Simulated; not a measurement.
The system is LaGa3Cu.

```xyz
5
Lattice="-2.1418 2.1418 5.2241 2.1418 -2.1418 5.2241 2.1418 2.1418 -5.2241" Properties=species:S:1:pos:R:3 pbc="T T T"
La    0.0000    0.0000    1.3959
Ga    0.0000    0.0000    7.8518
Ga    2.1418    0.0000    3.9985
Ga    0.0000    2.1418    3.9985
Cu    0.0000    0.0000    5.4372
```

* Program: an electronic-structure code
* Task: single point
* Functional: PBE
* Potentials or basis: built-in PAW
* Cutoff: 420 eV (not typed: the program's choice for these potentials)
* k mesh: 9 × 9 × 9
* Occupations: fermi-dirac, width 0.05 eV
* Spin: no spin polarisation

On this cell: pressure 1.8 GPa; largest force 1.021 eV/Å; band gap on the k mesh none (metal or under the smearing width).

The same run follows on a disturbed copy (atoms moved at random, drawn with an rms of 0.05 Å):

```xyz
5
Lattice="-2.1418 2.1418 5.2241 2.1418 -2.1418 5.2241 2.1418 2.1418 -5.2241" Properties=species:S:1:pos:R:3 pbc="T T T"
La    0.0517   -0.0094    1.4260
Ga   -0.0198    0.0172    7.8612
Ga    2.1489   -0.0060    3.9887
Ga   -0.0590    2.1700    3.9872
Cu   -0.0414    0.0353    5.3948
```

Problem. What changes?

Solution. The energy (extrapolated to zero smearing) moves by +8.9 meV/atom; pressure 2.0 GPa; largest force 1.345 eV/Å; band gap on the k mesh none (metal or under the smearing width).

Forces in eV/Å, atoms in the order of the input:
```
La  -0.333  0.124 -0.277
Ga  -0.099 -0.184 -1.328
Ga  -0.156  0.160  0.971
Ga   0.368 -0.042  0.986
Cu   0.221 -0.058 -0.352
```

Stress tensor (GPa, compression positive):
```
 2.23 -0.07  0.72
-0.07  2.14  0.19
 0.72  0.19  1.62
```

Caveats: forces of over 1 eV/Å show positions far from the minimum, so gaps and moduli don't describe the material at rest (some runs).

Cost: of two timed runs behind this (PBE single point; inputs of 5 atoms), the shorter took 22 s of wall time and the longer 2.1 min, on 2 threads of Arm Neoverse V1. Launch command: `dft run input.yaml --threads 2 --pin off --max-ram 5120MiB --backend cpu --events-out ev --progress --plain --runs-dir out`. The hosts were shared with other jobs. The program was a development build.
